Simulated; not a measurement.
# NaAsH (sextet): correlated methods under varied settings

What do other methods and options give for NaAsH (sextet) at this geometry, and how long do they take?

The runs use an electronic-structure code, Gaussian basis; the settings change from run to run.

43 further runs of the same task are left out: 15 for a known fault of the program, 14 that didn't finish, 14 set aside as unsound or not needed.

### 1 The system

The geometry is a PBE0/def2-TZVP stationary point (not a proven minimum) of the parent state, kept for this charge and spin. No spin-orbit coupling is included. The filled d shell of As may be among the frozen orbitals whatever the setting's name suggests; the logs give the count.

3 atoms, charge 0, spin multiplicity 6.

Atoms are counted from 1 here; the program's logs count them from 0.

Bond lengths: As1–H3 1.537 Å.

### 2 BCCD(T) on UHF/STO-3G

in.yaml

```yaml
crystal:
  periodic: [false, false, false]
  atoms:
    - {symbol: As, position_ang: [0.000000, 0.000000, 0.777033]}
    - {symbol: Na, position_ang: [0.000000, 0.000000, -3.091467]}
    - {symbol: H, position_ang: [0.000000, 0.000000, 2.314433]}
basis:
  gaussian: {orbitals: STO-3G}
magnetization: {spin_polarized: true, initial_magnetization: 5}
correlation: {method: bccd_t, electrons: valence}
```

Started as:

```console
dft run in.yaml --threads 1 --pin off --events-out ev --progress --plain --max-ram 2393MiB
```

The program printed:

```text
Functional definition: HF
  name "HF"
  cite "Fock, Z. Phys. 61, 126 (1930) doi:10.1007/BF01340294"
  parent pbe
  exchange = exact_x
  correlation = 0
268 factors; integrals over basis functions are off by at most 4.6e-5 eV
mean field evaluation 1: about -64468.5878 eV, gradient 2.9e0 eV
mean field evaluation 2: about -64468.6195 eV, gradient 2.9e0 eV
mean field evaluation 4: about -64468.7260 eV, gradient 1.0e-1 eV
mean field evaluation 8: about -64468.7264 eV, gradient 2.0e-5 eV
mean field -64468.72635934 eV, -2369.1819952334 hartree, gradient 2.8e-6 eV, S^2 8.750362; 0 other end points of the search recorded, 0 dependent functions left out
10 core orbitals not correlated: weight in the atoms' cores, before any rotation towards them, 1.000 or more for the frozen orbitals, at most 0.000 for the correlated occupied ones
reference -64468.72635934 eV, -2369.1819952334 hartree; 15, 10 occupied and 3, 8 virtual orbitals, 268 factors
second order -1.09140085 eV of doubles, -0.00000000 eV of singles
cycle   1  -1.08906626 eV  change    2.3e-3 eV  update   2.6e-2
cycle   2  -1.11957991 eV  change   -3.1e-2 eV  update   4.4e-3
cycle   3  -1.12068433 eV  change   -1.1e-3 eV  update   1.7e-3
cycle   4  -1.12117883 eV  change   -4.9e-4 eV  update   4.2e-4
cycle   5  -1.12112544 eV  change    5.3e-5 eV  update   7.0e-5
cycle   6  -1.12112495 eV  change    4.8e-7 eV  update   1.4e-5
perturbative correction -0.05850752 eV, -0.0021501117 hartree
Total energy: -64469.90599181 eV, -2369.2253459273 hartree
```

It took 0.57 s on 1 thread of Arm Neoverse V1, shared host.

From the report: ⟨S²⟩ of the determinant 8.750 (pure sextet: 8.75); correlation -1.1796 eV; largest double amplitude 0.03.

### 3 CASCI(5,6)/cc-pVDZ

in.yaml

```yaml
crystal:
  periodic: [false, false, false]
  atoms:
    - {symbol: As, position_ang: [0.000000, 0.000000, 0.777033]}
    - {symbol: Na, position_ang: [0.000000, 0.000000, -3.091467]}
    - {symbol: H, position_ang: [0.000000, 0.000000, 2.314433]}
basis:
  gaussian: {orbitals: cc-pVDZ}
magnetization: {spin_polarized: false, initial_magnetization: 5}
correlation: {active_space: {window: {electrons: 5, orbitals: 6}, fixed_orbitals: true, states: [{multiplicity: 6, weights: [0.5, 1, 0.5, 1]}]}}
```

Launched as before.

The program printed:

```text
Functional definition: HF
  name "HF"
  cite "Fock, Z. Phys. 61, 126 (1930) doi:10.1007/BF01340294"
  parent pbe
  exchange = exact_x
  correlation = 0
933 factors; integrals over basis functions are off by at most 1.7e-7 eV
mean field evaluation 1: about -65204.3315 eV, gradient 1.3e1 eV
mean field evaluation 2: about -65204.4195 eV, gradient 1.3e1 eV
mean field evaluation 4: about -65206.2521 eV, gradient 4.6e0 eV
mean field evaluation 8: about -65207.6911 eV, gradient 9.0e0 eV
mean field evaluation 16: about -65208.5051 eV, gradient 2.2e-5 eV
mean field evaluation 32: about -65207.2186 eV, gradient 7.7e-1 eV
mean field evaluation 64: about -65206.4641 eV, gradient 3.5e0 eV
mean field -65208.50508450 eV, -2396.3683619431 hartree, gradient 9.1e-7 eV, S^2 8.750000; 5 other end points of the search recorded, 0 dependent functions left out
reference -65208.50508450 eV, -2396.3683619431 hartree; 25, 20 occupied and 25, 30 virtual orbitals, 933 factors
state -65208.50508450 eV, -2396.3683619431 hartree
state -65206.75608573 eV, -2396.3040874240 hartree
state -65204.44150237 eV, -2396.2190280542 hartree
state -65198.99664688 eV, -2396.0189333058 hartree
WARN: the results are in doubt because the space or a class takes a part of the degenerate orbitals at 1.0670 eV
Total energy: -65204.07534202 eV, -2396.2055719095 hartree
In doubt: the space or a class takes a part of the degenerate orbitals at 1.0670 eV
```

Run time: 2.5 s. Hardware: 1 thread of Arm Neoverse V1, shared host.

The program marks this result as in doubt; its last lines say why.

### 4 CASSCF(7,7)/cc-pVDZ

Changes to in.yaml since step 3:

```diff
@@ -9,2 +9,3 @@
 magnetization: {spin_polarized: false, initial_magnetization: 5}
-correlation: {active_space: {window: {electrons: 5, orbitals: 6}, fixed_orbitals: true, states: [{multiplicity: 6, weights: [0.5, 1, 0.5, 1]}]}}
+correlation: {active_space: {window: {electrons: 7, orbitals: 7}}}
+output: {forces: true}
```

The command is unchanged.

The program printed:

```text
Functional definition: HF
  name "HF"
  cite "Fock, Z. Phys. 61, 126 (1930) doi:10.1007/BF01340294"
  parent pbe
  exchange = exact_x
  correlation = 0
540 factors; integrals over basis functions are off by at most 1.3e-3 eV
mean field evaluation 1: about -65204.3975 eV, gradient 1.3e1 eV
mean field evaluation 2: about -65204.4106 eV, gradient 1.3e1 eV
mean field evaluation 4: about -65206.2562 eV, gradient 4.6e0 eV
mean field evaluation 8: about -65207.6942 eV, gradient 9.0e0 eV
mean field evaluation 16: about -65204.3975 eV, gradient 1.3e1 eV
mean field evaluation 32: about -65208.5106 eV, gradient 3.0e-1 eV
mean field evaluation 64: about -65208.4929 eV, gradient 3.2e-1 eV
mean field -65208.50501999 eV, -2396.3683595723 hartree, gradient 4.8e-6 eV, S^2 8.750000; 5 other end points of the search recorded, 0 dependent functions left out
reference -65208.50501999 eV, -2396.3683595723 hartree; 25, 20 occupied and 25, 30 virtual orbitals, 540 factors
state -65208.82183505 eV, -2396.3800023113 hartree
the calculation of the forces begins
Total energy: -65208.82183505 eV, -2396.3800023113 hartree
Atom 0 at     0.000000     0.000000     0.777033 Å, force     0.000000     0.000000    -6.662857 eV/Å
Atom 1 at     0.000000     0.000000    -3.091467 Å, force     0.000000     0.000000    -0.158247 eV/Å
Atom 2 at     0.000000     0.000000     2.314433 Å, force    -0.000000    -0.000000     6.821104 eV/Å
Dipole moment:    -0.000000    -0.000000     0.801025 e Å
```

Run time: 4.7 s. Hardware: 1 thread of Arm Neoverse V1, shared host.

From the report: 49 determinants; active occupations 1.99, 1.01, 1.00, 1.00, 1.00, 0.99, 0.01.

### 5 CASSCF(5,7)/cc-pVDZ

Changes to in.yaml since step 4:

```diff
@@ -7,5 +7,4 @@
 basis:
-  gaussian: {orbitals: cc-pVDZ}
+  gaussian: {orbitals: cc-pVDZ, fitting: {mean_field: def2-universal-jkfit}}
 magnetization: {spin_polarized: false, initial_magnetization: 5}
-correlation: {active_space: {window: {electrons: 7, orbitals: 7}}}
-output: {forces: true}
+correlation: {active_space: {window: {electrons: 5, orbitals: 7}}}
```

The command is unchanged.

The program printed:

```text
Functional definition: HF
  name "HF"
  cite "Fock, Z. Phys. 61, 126 (1930) doi:10.1007/BF01340294"
  parent pbe
  exchange = exact_x
  correlation = 0
396 factors; integrals over basis functions are off by at most 4.1e-1 eV
mean field evaluation 1: about -65204.4098 eV, gradient 1.3e1 eV
mean field evaluation 2: about -65207.6932 eV, gradient 9.0e0 eV
mean field evaluation 4: about -65206.6912 eV, gradient 2.5e0 eV
mean field evaluation 8: about -65208.4756 eV, gradient 6.4e-1 eV
mean field evaluation 16: about -65207.0984 eV, gradient 2.2e-1 eV
mean field evaluation 32: about -65205.6741 eV, gradient 4.7e0 eV
mean field -65208.50311456 eV, -2396.3682895493 hartree, gradient 2.7e-6 eV, S^2 8.750000; 6 other end points of the search recorded, 0 dependent functions left out
reference -65208.50311456 eV, -2396.3682895493 hartree; 25, 20 occupied and 25, 30 virtual orbitals, 396 factors
state -65208.61210700 eV, -2396.3722949475 hartree
Total energy: -65208.61210700 eV, -2396.3722949475 hartree
```

Wall time 5 s (1 thread of Arm Neoverse V1, shared host).

From the report: 21 determinants; active occupations 1.00, 1.00, 1.00, 1.00, 1.00, 0.00, 0.00.

### 6 BCCD(T) on ROHF/cc-pVDZ

in.yaml

```yaml
crystal:
  periodic: [false, false, false]
  atoms:
    - {symbol: As, position_ang: [0.000000, 0.000000, 0.777033]}
    - {symbol: Na, position_ang: [0.000000, 0.000000, -3.091467]}
    - {symbol: H, position_ang: [0.000000, 0.000000, 2.314433]}
basis:
  gaussian: {orbitals: cc-pVDZ}
magnetization: {spin_polarized: false, initial_magnetization: 5}
correlation: {method: bccd_t, electrons: outside_noble_gas}
scf: {omitted_lower_state_checks: [cluster_reference]}
```

Same command.

The program printed:

```text
Functional definition: HF
  name "HF"
  cite "Fock, Z. Phys. 61, 126 (1930) doi:10.1007/BF01340294"
  parent pbe
  exchange = exact_x
  correlation = 0
these checks for a lower state are left out or cut short: cluster_reference
540 factors; integrals over basis functions are off by at most 1.3e-3 eV
mean field evaluation 1: about -65204.3975 eV, gradient 1.3e1 eV
mean field evaluation 2: about -65204.4106 eV, gradient 1.3e1 eV
mean field evaluation 4: about -65206.2562 eV, gradient 4.6e0 eV
mean field evaluation 8: about -65207.6942 eV, gradient 9.0e0 eV
mean field evaluation 16: about -65204.3975 eV, gradient 1.3e1 eV
mean field evaluation 32: about -65208.5106 eV, gradient 3.0e-1 eV
mean field evaluation 64: about -65208.4929 eV, gradient 3.2e-1 eV
mean field -65208.50501999 eV, -2396.3683595723 hartree, gradient 4.8e-6 eV, S^2 8.750000; 5 other end points of the search recorded, 0 dependent functions left out
19 core orbitals not correlated: weight in the atoms' cores, before any rotation towards them, 1.000 or more for the frozen orbitals, at most 0.000 for the correlated occupied ones
reference -65208.50501999 eV, -2396.3683595723 hartree; 6, 1 occupied and 25, 30 virtual orbitals, 540 factors
second order -1.69771773 eV of doubles, -0.04321967 eV of singles
cycle   1  -2.07118242 eV  change   -3.3e-1 eV  update   4.4e-2
cycle   2  -2.16979842 eV  change   -9.9e-2 eV  update   1.7e-2
cycle   3  -2.17385103 eV  change   -4.1e-3 eV  update   7.2e-3
cycle   4  -2.17356843 eV  change    2.8e-4 eV  update   2.5e-3
cycle   5  -2.17300996 eV  change    5.6e-4 eV  update   9.8e-4
cycle   6  -2.17303927 eV  change   -2.9e-5 eV  update   4.7e-4
cycle   7  -2.17316123 eV  change   -1.2e-4 eV  update   1.5e-4
cycle   8  -2.17313767 eV  change    2.4e-5 eV  update   5.0e-5
cycle   9  -2.17312791 eV  change    9.8e-6 eV  update   1.8e-5
cycle  10  -2.17313053 eV  change   -2.6e-6 eV  update   7.7e-6
perturbative correction -0.03862105 eV, -0.0014192973 hartree
Total energy: -65210.71677157 eV, -2396.4496399437 hartree
Checks for a lower state left out: cluster_reference
```

Wall time 2.2 s (1 thread of Arm Neoverse V1, shared host).

From the report: correlation -2.2118 eV; largest double amplitude 0.04.

(Part 1 of 2 ends here.)
